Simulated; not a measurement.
**In: what changed settings do**

The task: vary one input for In at random, run each variation, and where one fails, undo its changes one group at a time.

Program: an electronic-structure code. Level of theory: DFT PBE, scalar-relativistic, plane waves, PAW for the reference; the trials change it, as their inputs show. These are calculated values, not measurements.

3 further runs of the same task are left out: 2 that didn't finish, 1 set aside as unsound or not needed.

### Step 1. The starting structure

It takes space group R-3m (No. 166, trigonal). Conventional cell: a = 3.339 Å, b = 3.339 Å, c = 24.622 Å, α = 90.00°, β = 90.00°, γ = 120.00°. Around In (site symmetry -3m) lie 12 In at 3.34 to 3.35 Å. In (site symmetry 3m) has 12 In at 3.34 to 3.35 Å as nearest neighbours.

As a file:

```
CELL_PARAMETERS angstrom
1.66964 0.96397 8.20746
-1.66964 0.96397 8.20746
0.00000 -1.92793 8.20746
ATOMIC_POSITIONS crystal
In 0.00000 0.00000 0.00000
In 0.77801 0.77801 0.77801
In 0.22199 0.22199 0.22199
```

The structure comes from the Materials Project (structure only); it is used as listed.

### Step 2. The reference input

Contents of input.yaml:

```yaml
crystal:
  lattice:
    - [1.6696368166, 0.9639652655, 8.20746325]
    - [-1.6696368166, 0.9639652655, 8.20746325]
    - [0.0, -1.927930531, 8.20746325]
  atoms:
    - { symbol: In, position: [0.0, 0.0, 0.0] }
    - { symbol: In, position: [0.77801224, 0.77801224, 0.77801224] }
    - { symbol: In, position: [0.22198776, 0.22198776, 0.22198776] }
basis:
  ecutwfc: 420
kpoints:
  mp_grid: { grid: [6, 6, 6] }
hamiltonian:
  xc: pbe
scf:
  occupations: { method: gaussian, width: 0.1 }
output:
  forces: true
  stress: true
  eigenvalues: true
```

It was run beforehand and gave: -5597.8632 eV/atom at zero smearing, pressure 1.43 GPa, largest force 0.013 eV/Å, no gap on the mesh, in 7 SCF cycles and 5.3 s.

These settings were drawn at random to show what each does; none of the numbers is a converged property of the crystal. Energies are extrapolated to zero smearing. Many trials also carry a cap on SCF cycles, which stays when other changes are undone.

### Step 3. Trial 1

input.yaml, as its differences from that of step 2:

```diff
@@ -12,3 +12,3 @@
 kpoints:
-  mp_grid: { grid: [6, 6, 6] }
+  mp_grid: { grid: [5, 2, 5] }
 hamiltonian:
```

The run is started by

```
$ dft run input.yaml --threads 1 --pin off --max-ram 1331MiB --backend cpu --events-out ev --progress --plain --runs-dir out
```

The program printed (excerpt; [...] marks lines left out):

```text
Warning: crystal.symmetry: narrowed to the stabiliser of the k-point mesh — unitary ops 12 → 4; excluded 8 operations that carry a point of the 5×2×5 mesh (shift [0, 0, 0]) off the mesh (the run samples exactly the mesh kpoints.mp_grid names, as under crystal.symmetry.detect: false, and [...]
Warning: RAYON_NUM_THREADS=1 ignored (pool sized by the plan → 1); use --threads N
[...]
Pseudopotentials: kind: paw
Pseudopotential: In, paw, valence charge 13, recommended cutoff 420 eV (normal), In.paw
Functional definition: PBE
[...]
Crystal: 3 atoms, lattice volume = 79.258 Å³
Basis set: ecut = 420 eV, 1569 PW (Γ), FFT grids on a1−a3, a2−a3, a3, exchange–correlation on 48×48×120 points (8 copies of the dense FFT grid, shifted against one another)
Bands: 24, of which v1, the nominal top of the filled ones, is band 20 counted from 1 (19 counted from 0)
Symmetry: 4 space group operations
k-points: 18 of 50
[...]
SCF iter   1: F=—  HF=-16793.494905 eV  |F-HF|=—  |Δ(HF+E_count)|=         —  Δρ=1.45e-3  dr2=1.31e-3  ethr=1.77e-3  ⟨swp⟩=5.5  Hψ=1864  notcnv=0
[...]
SCF iter   7: F=-16793.492004 eV  HF=-16793.492004 eV  |F-HF|=6.93e-9  |Δ(HF+E_count)|=   2.50e-8  Δρ=3.44e-6  dr2=7.30e-9  ethr=2.56e-10  ⟨swp⟩=5.4  Hψ=1520  notcnv=0
[...]
SCF converged after 7 iterations
Free energy (F): -16793.492004 eV
[...]
E sigma→0 (E₀):  -16793.490315 eV
Entropy (-TS):   -0.003378 eV (-1.126 meV/atom)
Fermi energy:    10.402628 eV
[...]
--- Forces (eV/Å), atoms counted from 1 ---
  atom   1  In     0.00000000     0.00000000     0.00000000
  atom   2  In     0.00388876    -0.00224518    -0.05741488
  atom   3  In    -0.00388876     0.00224518     0.05741488
[...]
--- Stress (GPa, compression-positive) ---
        1.692242      -0.780350       2.655140
       -0.780350       0.791172      -1.532946
        2.655140      -1.532946       2.201048
  P = ⅓ Tr σ = 1.5615 GPa (15.615 kbar)
--- Band table (eV; the first three rows and the last of 18) ---
  k-point 0: bands = ["-4.5510", "-4.5477", "-4.5093", "-4.5034", "-4.5019", "-4.4793", "-4.4784", "-4.4678", "-4.4678", "-4.3748", "-4.3735", "-4.2448", "-4.2424", "-4.2365", "-4.2348", "0.6436", "3.0863", "3.1144", "10.6166", "10.6373", "18.8756", "18.8774", "18.9598", "18.9622"]
[...]
```

Wall time 3.5 s (1 thread of an x86-64 CPU, shared host); peak memory 0.35 GiB.

The run converges in 7 SCF iterations on 18 irreducible k-points: energy 33.1 meV per atom above the reference, pressure 1.56 GPa, largest force 0.058 eV/Å, no gap on the mesh. It warns that the mesh lowers the symmetry.

### Step 4. Trial 2

Contents of input.yaml:

```yaml
crystal:
  lattice:
    - [1.6696368166, 0.9639652655, 8.20746325]
    - [-1.6696368166, 0.9639652655, 8.20746325]
    - [0.0, -1.927930531, 8.20746325]
  atoms:
    - { symbol: In, position: [0.0, 0.0, 0.0] }
    - { symbol: In, position: [0.77801224, 0.77801224, 0.77801224] }
    - { symbol: In, position: [0.242294481, 0.242294481, 0.242294481] }
basis:
  ecutwfc: 310
kpoints:
  mp_grid: { kspacing: 0.98 }
hamiltonian:
  xc: pbe
scf:
  occupations: { method: cold, width: 0.3 }
output:
  forces: true
  stress: true
  eigenvalues: true
magnetization:
  spin_polarized: true
  initial_magnetization: 3.0
```

The run is started by

```
$ dft run input.yaml --threads 1 --pin off --max-ram 1331MiB --backend cpu --events-out ev --progress --plain --runs-dir out
```

The program printed (excerpt; [...] marks lines left out):

```text
Warning: basis.ecutwfc = 310 eV is below the records' recommended 420 eV, and the density's cutoff is lower with it unless basis.ecutrho_ratio is high enough to keep the records' density cutoff: compare with a run at a higher cutoff
Warning: RAYON_NUM_THREADS=1 ignored (pool sized by the plan → 1); use --threads N
[...]
Pseudopotentials: kind: paw
Pseudopotential: In, paw, valence charge 13, recommended cutoff 420 eV (normal), In.paw
Functional definition: PBE
[...]
Crystal: 3 atoms, lattice volume = 79.258 Å³
Basis set: ecut = 310 eV, 983 PW (Γ), FFT grids on a1−a3, a2−a3, a3, exchange–correlation on 40×40×100 points (8 copies of the dense FFT grid, shifted against one another)
Bands: 26, of which v1, the nominal top of the filled ones, is band 20 counted from 1 (19 counted from 0)
Symmetry: 6 space group operations
Space group: R3m (ITA 160), of the structure as read, at distance tolerance 4.3e-5 Å
Magnetic group: BNS 160.65 (UNI 1295), of the structure as read, at distance tolerance 4.3e-5 Å
k-points: 6 of 27 (time reversal used)
[...]
Starting moments: Σ|m| = 3 μB on 3 of 3 sites
[...]
WARN: the starting moments were not kept: the SCF closed with an absolute magnetisation of 2.3e-5 μB, where they sum to 3 μB in size (3 sites). That is at most 0.1 of that sum. Measured as dr2_m measures the in/out step, that magnetisation stands 2.3e-11 eV from none, at or under the [...]
this state was not tested for a lower state beside it, because cold or Methfessel-Paxton smearing, or corrected tetrahedra, fill the levels in a way that the test cannot read (fill_not_monotonic; see scf.lower_state_search)
SCF converged after 18 iterations
Magnetization: 0.0000 μB (19.5000 up, 19.5000 down)
Absolute magnetization: 0.0000 μB (∫|ρ↑−ρ↓|, with the PAW one-centre terms)
Spin contamination: 0.0000 ħ² per cell (⟨S²⟩ above its minimum at these occupations)
Per-site moments (μB) at R_I (Å): [(3.3265494233760577e-6, 1.219609826520531), (-4.433258532514295e-6, 1.3774503736857688), (2.873628706104337e-6, 1.219609826520531)]
Free energy (F): -16792.506231 eV
[...]
E sigma→0 (E₀):  -16792.507161 eV
Entropy (-TS):   0.002791 eV (0.930 meV/atom)
Fermi energy:    9.706871 eV
[...]
--- Forces (eV/Å), atoms counted from 1 ---
  atom   1  In     0.00000000    -0.00000000     0.70127281
  atom   2  In    -0.00000000     0.00000000    -0.11981051
  atom   3  In    -0.00000000    -0.00000000    -0.58146265
[...]
--- Stress (GPa, compression-positive) ---
        8.208633       0.000000      -0.000000
        0.000000       8.208633      -0.000000
       -0.000000      -0.000000      -3.056852
  P = ⅓ Tr σ = 4.4535 GPa (44.535 kbar)
--- Band table (eV; the first three rows and the last of 12) ---
[... band rows left out ...]
[...]
```

Run time: 5.8 s. Hardware: 1 thread of an x86-64 CPU, shared host; peak memory 0.3 GiB.

The run converges in 18 SCF iterations on 6 irreducible k-points: energy 361 meV per atom above the reference, pressure 4.45 GPa, largest force 0.701 eV/Å, no gap on the mesh, cell moment 0.00 μB. It warns that the cutoff lies under the recommended one; that the starting moments were lost; that the state wasn't tested for a lower one.

### Step 5. Trial 3

input.yaml, as its differences from that of step 2:

```diff
@@ -11,2 +11,3 @@
   ecutwfc: 420
+  ecutrho_ratio: -4
 kpoints:
@@ -17,2 +18,3 @@
   occupations: { method: gaussian, width: 0.1 }
+  max_iter: 65
 output:
```

The run is started by

```
$ dft run input.yaml --threads 1 --pin off --max-ram 1331MiB --backend cpu --events-out ev --progress --plain --runs-dir out
```

The program printed:

```text
Error: YAML parse error: error: line 12 column 18: invalid u32
  --> <input>:12:18
   |
10 | basis:
11 |   ecutwfc: 420
12 |   ecutrho_ratio: -4
   |                  ^ invalid u32
13 | kpoints:
14 |   mp_grid: { grid: [6, 6, 6] }
   |
```

Wall time 0.02 s (1 thread, shared host); peak memory 0.05 GiB.

The program refuses the input.

### Step 6. Trial 3, with the density cutoff set back

input.yaml, as its differences from that of step 5:

```diff
@@ -11,3 +11,2 @@
   ecutwfc: 420
-  ecutrho_ratio: -4
 kpoints:
```

The run is started by

```
$ dft run input.yaml --threads 1 --pin off --max-ram 1331MiB --backend cpu --events-out ev --progress --plain --runs-dir out
```

The program printed (excerpt; [...] marks lines left out):

```text
[...]
SCF converged after 7 iterations
Free energy (F): -16793.592728 eV
[...]
E sigma→0 (E₀):  -16793.589610 eV
Entropy (-TS):   -0.006236 eV (-2.079 meV/atom)
Fermi energy:    10.036309 eV
[...]
--- Forces (eV/Å), atoms counted from 1 ---
  atom   1  In     0.00000000     0.00000000    -0.00000000
  atom   2  In     0.00000000    -0.00000000     0.01326421
  atom   3  In     0.00000000     0.00000000    -0.01326421
[...]
--- Stress (GPa, compression-positive) ---
        1.898666       0.000000      -0.000000
       -0.000000       1.898666      -0.000000
       -0.000000      -0.000000       0.492634
  P = ⅓ Tr σ = 1.4300 GPa (14.300 kbar)
--- Band table (eV; the first three rows and the last of 32) ---
  k-point 0: bands = ["-4.5532", "-4.5529", "-4.5141", "-4.4959", "-4.4959", "-4.4762", "-4.4762", "-4.4633", "-4.4633", "-4.3739", "-4.3739", "-4.2479", "-4.2479", "-4.2364", "-4.2364", "0.6437", "3.0886", "3.1110", "10.6147", "10.6355", "18.8769", "18.8769", "18.9610", "18.9610"]
[...]
```

Wall time 5.9 s (1 thread of an x86-64 CPU, shared host); peak memory 0.36 GiB.

The run converges in 7 SCF iterations on 32 irreducible k-points: the reference's energy to 0.01 meV per atom, pressure 1.43 GPa, largest force 0.013 eV/Å, no gap on the mesh.

(Part 1 of 2 ends here.)
